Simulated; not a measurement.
**InGaP2: energy and stress against strain**

Aim: for InGaP2, strain the cell along the Voigt pattern (1, 1, 0, 0, 0, 0).

Computed with an electronic-structure code (DFT PBEsol, scalar-relativistic, plane waves, PAW, unless a step's input says otherwise).

4 further runs of the same task are left out: 4 that didn't finish.

## (1) Starting point

The structure is trigonal, space group R3m (No. 160). The conventional cell has a = 4.055 Å, b = 4.055 Å, c = 19.903 Å, α = 90.00°, β = 90.00°, γ = 120.00°. Around In (site symmetry 3m) lie 4 P at 2.52 to 2.58 Å. Ga (site symmetry 3m) has 4 P at 2.38 to 2.45 Å as nearest neighbours. P (site symmetry 3m) is surrounded by 1 Ga at 2.38 Å and 3 In at 2.52 Å. P (site symmetry 3m) is surrounded by 3 Ga at 2.45 Å and 1 In at 2.58 Å.

Structure file:

```
CELL_PARAMETERS angstrom
2.02737 1.17050 6.63434
-2.02737 1.17050 6.63434
0.00000 -2.34101 6.63434
ATOMIC_POSITIONS crystal
In 0.50025 0.50025 0.50025
Ga 0.00022 0.00022 0.00022
P 0.11958 0.11958 0.11958
P 0.62996 0.62996 0.62996
```

It goes back to an entry of the Materials Project, which need not be the stable form.

No relaxation comes first: the listed cell is the starting point.

## (2) Zero of energy

Reference values: F = -10749.7492 eV; pressure -2.60 GPa; largest force 0.057 eV/Å; gap on the mesh 0.48 eV. It was computed beforehand with the settings of the runs below.

## (3) The scan: energy and stress against strain

The cell is strained by ε times the Voigt pattern (1, 1, 0, 0, 0, 0) (xx, yy, zz, yz, xz, xy; engineering shear), with fractional coordinates fixed (clamped ions). The stress on the pattern is the sum of the stress components weighted by it, tension positive.

## (4) ε = -0.1500

Input file input.yaml:

```yaml
crystal:
  lattice:
    - [1.7232660003, 0.9949280892, 6.6343427726]
    - [-1.7232660003, 0.9949280892, 6.6343427726]
    - [0.0, -1.9898561784, 6.6343427726]
  atoms:
    - { symbol: In, position: [0.500247, 0.500247, 0.500247] }
    - { symbol: Ga, position: [0.000219, 0.000219, 0.000219] }
    - { symbol: P, position: [0.119575, 0.119575, 0.119575] }
    - { symbol: P, position: [0.629958, 0.629958, 0.629958] }
basis:
  ecutwfc: 420
kpoints:
  mp_grid: { grid: [12, 12, 12] }
hamiltonian:
  xc: pbesol
scf:
  occupations: { method: gaussian, width: 0.05 }
output:
  forces: true
  stress: true
  eigenvalues: true
```

The run is started by

```bash
> dft run input.yaml --threads 1 --pin off --max-ram 2560MiB --backend cpu --events-out ev --progress --plain --runs-dir out
```

The log of the run, shortened:

```text
Warning: RAYON_NUM_THREADS=1 ignored (pool sized by the plan → 1); use --threads N
[...]
Pseudopotentials: kind: paw
Pseudopotential: In, paw, valence charge 13, recommended cutoff 420 eV (normal), In.paw
Pseudopotential: Ga, paw, valence charge 13, recommended cutoff 420 eV (normal), Ga.paw
Pseudopotential: P, paw, valence charge 5, recommended cutoff 420 eV (normal), P.paw
Functional definition: PBEsol
[...]
Crystal: 4 atoms, lattice volume = 68.249 Å³
Basis set: ecut = 420 eV, 1319 PW (Γ), FFT grids on a1−a3, a2−a3, a3, exchange–correlation on 48×48×96 points (8 copies of the dense FFT grid, shifted against one another)
Bands: 22, of which v1, the nominal top of the filled ones, is band 18 counted from 1 (17 counted from 0)
Symmetry: 6 space group operations
Space group: R3m (ITA 160), of the structure as read, at distance tolerance 4.1e-5 Å
k-points: 189 of 1728 (time reversal used)
[...]
SCF iter   1: F=—  HF=-10746.422435 eV  |F-HF|=—  |Δ(HF+E_count)|=         —  Δρ=5.59e-3  dr2=3.88e-2  ethr=1.77e-3  ⟨swp⟩=8.1  Hψ=24931  notcnv=0
[...]
SCF iter   9: F=-10746.409476 eV  HF=-10746.409476 eV  |F-HF|=3.31e-9  |Δ(HF+E_count)|=   2.16e-8  Δρ=2.44e-6  dr2=9.89e-9  ethr=2.78e-10  ⟨swp⟩=7.3  Hψ=18679  notcnv=0
[...]
SCF converged after 9 iterations
Free energy (F): -10746.409476 eV
[...]
E sigma→0 (E₀):  -10746.409218 eV
Entropy (-TS):   -0.000516 eV (-0.129 meV/atom)
Fermi energy:    11.747332 eV
[...]
--- Forces (eV/Å), atoms counted from 1 ---
  atom   1  In     0.00000000     0.00000000     4.51561245
  atom   2  Ga     0.00000000     0.00000000     2.35598861
  atom   3  P      0.00000000    -0.00000000    -4.42323322
  atom   4  P      0.00000000    -0.00000000    -2.44838086
[...]
--- Stress (GPa, compression-positive) ---
       60.957065       0.000000       0.000000
        0.000000      60.957065       0.000000
        0.000000       0.000000      13.447801
  P = ⅓ Tr σ = 45.1206 GPa (451.206 kbar)
--- Band table (eV; the first three rows and the last of 189) ---
  k-point 0: bands = ["-4.4233", "-4.2886", "-4.2886", "-4.2140", "-4.1660", "-4.1660", "-4.0640", "-4.0640", "-3.7009", "-3.7009", "-3.2680", "-1.2813", "3.0917", "10.2347", "10.4418", "10.4418", "11.7235", "11.8878", "11.8878", "14.8320", "15.6387", "15.6387"]
[...]
```

Wall time 72 s (1 thread of Intel Xeon at 2.50GHz (Skylake/Cascade Lake), shared host); peak memory 0.53 GiB.

## (5) Changed: ecutwfc 36.7 Ry, n_extra_bands 4

Edit input.yaml of step 4 so:

```diff
@@ -11,3 +11,3 @@
 basis:
-  ecutwfc: 420
+  ecutwfc: "36.7 Ry"
 kpoints:
@@ -18,5 +18,6 @@
   occupations: { method: gaussian, width: 0.05 }
+  n_extra_bands: 4
 output:
   forces: true
+  eigenvalues: true
   stress: true
-  eigenvalues: true
```

The run is started by

```bash
> dft run input.yaml --threads 1 --pin off --max-ram 2560MiB --backend cpu --events-out ev --progress --plain --runs-dir out
```

The log of the run, shortened:

```text
Warning: RAYON_NUM_THREADS=1 ignored (pool sized by the plan → 1); use --threads N
[...]
scf.n_extra_bands = 4 over 18 filled bands (N_el = 36.0): the run solves 22 bands
[...]
[... 5 set-up lines as earlier in the session ...]
[...]
Crystal: 4 atoms, lattice volume = 68.249 Å³
Basis set: ecut = 499.3289376138798 eV, 1741 PW (Γ), FFT grids on a1−a3, a2−a3, a3, exchange–correlation on 54×54×108 points (8 copies of the dense FFT grid, shifted against one another)
Bands: 22, of which v1, the nominal top of the filled ones, is band 18 counted from 1 (17 counted from 0)
[... 1 set-up line as earlier in the session ...]
[...]
SCF iter   1: F=—  HF=-10746.426443 eV  |F-HF|=—  |Δ(HF+E_count)|=         —  Δρ=5.58e-3  dr2=3.87e-2  ethr=1.77e-3  ⟨swp⟩=8.1  Hψ=25131  notcnv=0
[...]
SCF iter   9: F=-10746.413374 eV  HF=-10746.413374 eV  |F-HF|=2.96e-9  |Δ(HF+E_count)|=   1.90e-8  Δρ=2.38e-6  dr2=9.38e-9  ethr=2.78e-10  ⟨swp⟩=5.0  Hψ=13811  notcnv=0
[...]
SCF converged after 9 iterations
Free energy (F): -10746.413374 eV
[...]
E sigma→0 (E₀):  -10746.413116 eV
Entropy (-TS):   -0.000516 eV (-0.129 meV/atom)
Fermi energy:    11.746771 eV
[...]
--- Forces (eV/Å), atoms counted from 1 ---
  atom   1  In     0.00000000     0.00000000     4.51506701
  atom   2  Ga     0.00000000     0.00000000     2.35649823
  atom   3  P     -0.00000000    -0.00000000    -4.42244609
  atom   4  P      0.00000000    -0.00000000    -2.44912947
[...]
--- Stress (GPa, compression-positive) ---
       60.948521       0.000000       0.000000
       -0.000000      60.948521       0.000000
        0.000000       0.000000      13.438732
  P = ⅓ Tr σ = 45.1119 GPa (451.119 kbar)
--- Band table (eV; the first three rows and the last of 189) ---
[... band rows left out ...]
[...]
```

Wall time 97 s (1 thread of Intel Xeon at 2.50GHz (Skylake/Cascade Lake), shared host); peak memory 0.6 GiB.

| run | ending | energy change | pressure (GPa) | gap (eV) | force (eV/Å) | cycles | time |
| --- | --- | --- | --- | --- | --- | --- | --- |
| step 4 | converged | 0 | 45.1 | 0.00 | 4.52 | 9 | 72 s |
| variant | converged | -1.0 meV/atom | 45.1 | 0.00 | 4.52 | 9 | 97 s |

Changing the cutoff moves the energy by -1.0 meV/atom. More plane waves (499.329 against 420 eV) lower the energy, so the reference carries about that much basis error.

## (6) At ε = 0.1125

Edit input.yaml of step 4 so:

```diff
@@ -2,5 +2,5 @@
   lattice:
-    - [1.7232660003, 0.9949280892, 6.6343427726]
-    - [-1.7232660003, 0.9949280892, 6.6343427726]
-    - [0.0, -1.9898561784, 6.6343427726]
+    - [2.2554510887, 1.3021852932, 6.6343427726]
+    - [-2.2554510887, 1.3021852932, 6.6343427726]
+    - [0.0, -2.6043705864, 6.6343427726]
   atoms:
```

The run is started by

```bash
> dft run input.yaml --threads 1 --pin off --max-ram 2560MiB --backend cpu --events-out ev --progress --plain --runs-dir out
```

The log of the run, shortened:

```text
Warning: RAYON_NUM_THREADS=1 ignored (pool sized by the plan → 1); use --threads N
[...]
[... 5 set-up lines as earlier in the session ...]
[...]
Crystal: 4 atoms, lattice volume = 116.911 Å³
Basis set: ecut = 420 eV, 2267 PW (Γ), FFT grids on a1−a3, a2−a3, a3, exchange–correlation on 64×64×96 points (8 copies of the dense FFT grid, shifted against one another)
Bands: 22, of which v1, the nominal top of the filled ones, is band 18 counted from 1 (17 counted from 0)
[... 1 set-up line as earlier in the session ...]
Space group: R3m (ITA 160), of the structure as read, at distance tolerance 4.9e-5 Å
k-points: 189 of 1728 (time reversal used)
[...]
SCF iter   1: F=—  HF=-10748.552097 eV  |F-HF|=—  |Δ(HF+E_count)|=         —  Δρ=4.31e-3  dr2=4.86e-2  ethr=1.77e-3  ⟨swp⟩=6.1  Hψ=20960  notcnv=0
[...]
SCF iter  10: F=-10748.535778 eV  HF=-10748.535778 eV  |F-HF|=9.86e-9  |Δ(HF+E_count)|=   1.27e-7  Δρ=2.56e-6  dr2=1.26e-8  ethr=2.78e-10  ⟨swp⟩=7.1  Hψ=19149  notcnv=0
[...]
SCF converged after 10 iterations
Free energy (F): -10748.535778 eV
[...]
E sigma→0 (E₀):  -10748.535740 eV
Entropy (-TS):   -0.000077 eV (-0.019 meV/atom)
Fermi energy:    4.208032 eV
[...]
--- Forces (eV/Å), atoms counted from 1 ---
  atom   1  In     0.00000000    -0.00000000    -0.51803363
  atom   2  Ga     0.00000000    -0.00000000    -0.16991151
  atom   3  P     -0.00000000     0.00000000     0.52335263
  atom   4  P     -0.00000000     0.00000000     0.16459906
[...]
--- Stress (GPa, compression-positive) ---
      -11.964975       0.000000       0.000000
        0.000000     -11.964975       0.000000
        0.000000       0.000000      -4.457377
  P = ⅓ Tr σ = -9.4624 GPa (-94.624 kbar)
--- Band table (eV; the first three rows and the last of 189) ---
[... band rows left out ...]
[...]
```

Run time: 2.1 min. Hardware: 1 thread of Intel Xeon at 2.50GHz (Skylake/Cascade Lake), shared host; peak memory 0.68 GiB.

## (7) Point ε = -0.0750

Edit input.yaml of step 6 so:

```diff
@@ -2,5 +2,5 @@
   lattice:
-    - [2.2554510887, 1.3021852932, 6.6343427726]
-    - [-2.2554510887, 1.3021852932, 6.6343427726]
-    - [0.0, -2.6043705864, 6.6343427726]
+    - [1.8753188827, 1.0827158617, 6.6343427726]
+    - [-1.8753188827, 1.0827158617, 6.6343427726]
+    - [0.0, -2.1654317235, 6.6343427726]
   atoms:
```

The run is started by

```bash
> dft run input.yaml --threads 1 --pin off --max-ram 2560MiB --backend cpu --events-out ev --progress --plain --runs-dir out
```

The log of the run, shortened:

```text
[...]
SCF converged after 7 iterations
Free energy (F): -10749.252158 eV
[...]
E sigma→0 (E₀):  -10749.252158 eV
Fermi energy:    9.238882 eV
[...]
--- Forces (eV/Å), atoms counted from 1 ---
  atom   1  In     0.00000000    -0.00000000     1.40046741
  atom   2  Ga     0.00000000    -0.00000000     0.64287939
  atom   3  P     -0.00000000     0.00000000    -1.32506116
  atom   4  P     -0.00000000     0.00000000    -0.71827634
[...]
--- Stress (GPa, compression-positive) ---
       17.318896       0.000000       0.000000
        0.000000      17.318896       0.000000
        0.000000       0.000000       1.916428
  P = ⅓ Tr σ = 12.1847 GPa (121.847 kbar)
--- Band table (eV; the first three rows and the last of 189) ---
  k-point 0: bands = ["-6.4059", "-6.3413", "-6.3413", "-6.2283", "-6.2283", "-5.9960", "-5.9580", "-5.9580", "-5.6960", "-5.6960", "-4.4038", "-2.4859", "1.6394", "7.5170", "7.5170", "8.2035", "8.8081", "8.8081", "9.8502", "10.8537", "12.1842", "12.6357"]
[...]
```

Wall time 78 s (1 thread of Intel Xeon at 2.50GHz (Skylake/Cascade Lake), shared host); peak memory 0.57 GiB.

## (8) Point ε = 0.0375

Edit input.yaml of step 7 so:

```diff
@@ -2,5 +2,5 @@
   lattice:
-    - [1.8753188827, 1.0827158617, 6.6343427726]
-    - [-1.8753188827, 1.0827158617, 6.6343427726]
-    - [0.0, -2.1654317235, 6.6343427726]
+    - [2.1033982063, 1.2143975206, 6.6343427726]
+    - [-2.1033982063, 1.2143975206, 6.6343427726]
+    - [0.0, -2.4287950413, 6.6343427726]
   atoms:
```

The run is started by

```bash
> dft run input.yaml --threads 1 --pin off --max-ram 2560MiB --backend cpu --events-out ev --progress --plain --runs-dir out
```

The log of the run, shortened:

```text
[...]
SCF converged after 8 iterations
Free energy (F): -10749.510433 eV
[...]
E sigma→0 (E₀):  -10749.510432 eV
Entropy (-TS):   -0.000001 eV (-0.000 meV/atom)
Fermi energy:    5.738814 eV
[...]
--- Forces (eV/Å), atoms counted from 1 ---
  atom   1  In     0.00000000     0.00000000    -0.27981563
  atom   2  Ga     0.00000000     0.00000000    -0.10897643
  atom   3  P      0.00000000    -0.00000000     0.30899807
  atom   4  P      0.00000000    -0.00000000     0.07980426
[...]
--- Stress (GPa, compression-positive) ---
       -7.555482       0.000000       0.000000
        0.000000      -7.555482      -0.000000
        0.000000      -0.000000      -3.614468
  P = ⅓ Tr σ = -6.2418 GPa (-62.418 kbar)
--- Band table (eV; the first three rows and the last of 189) ---
  k-point 0: bands = ["-8.9298", "-8.8733", "-8.8733", "-8.8300", "-8.8300", "-8.3851", "-8.3202", "-8.3202", "-8.2158", "-8.2158", "-5.6618", "-3.9140", "-0.1401", "4.5093", "4.5093", "5.3977", "5.6378", "5.6378", "5.8296", "6.8012", "9.3036", "9.3036"]
[...]
```

Run time: 97 s. Hardware: 1 thread of Intel Xeon at 2.50GHz (Skylake/Cascade Lake), shared host; peak memory 0.63 GiB.

(Continued in part 2 of 2.)
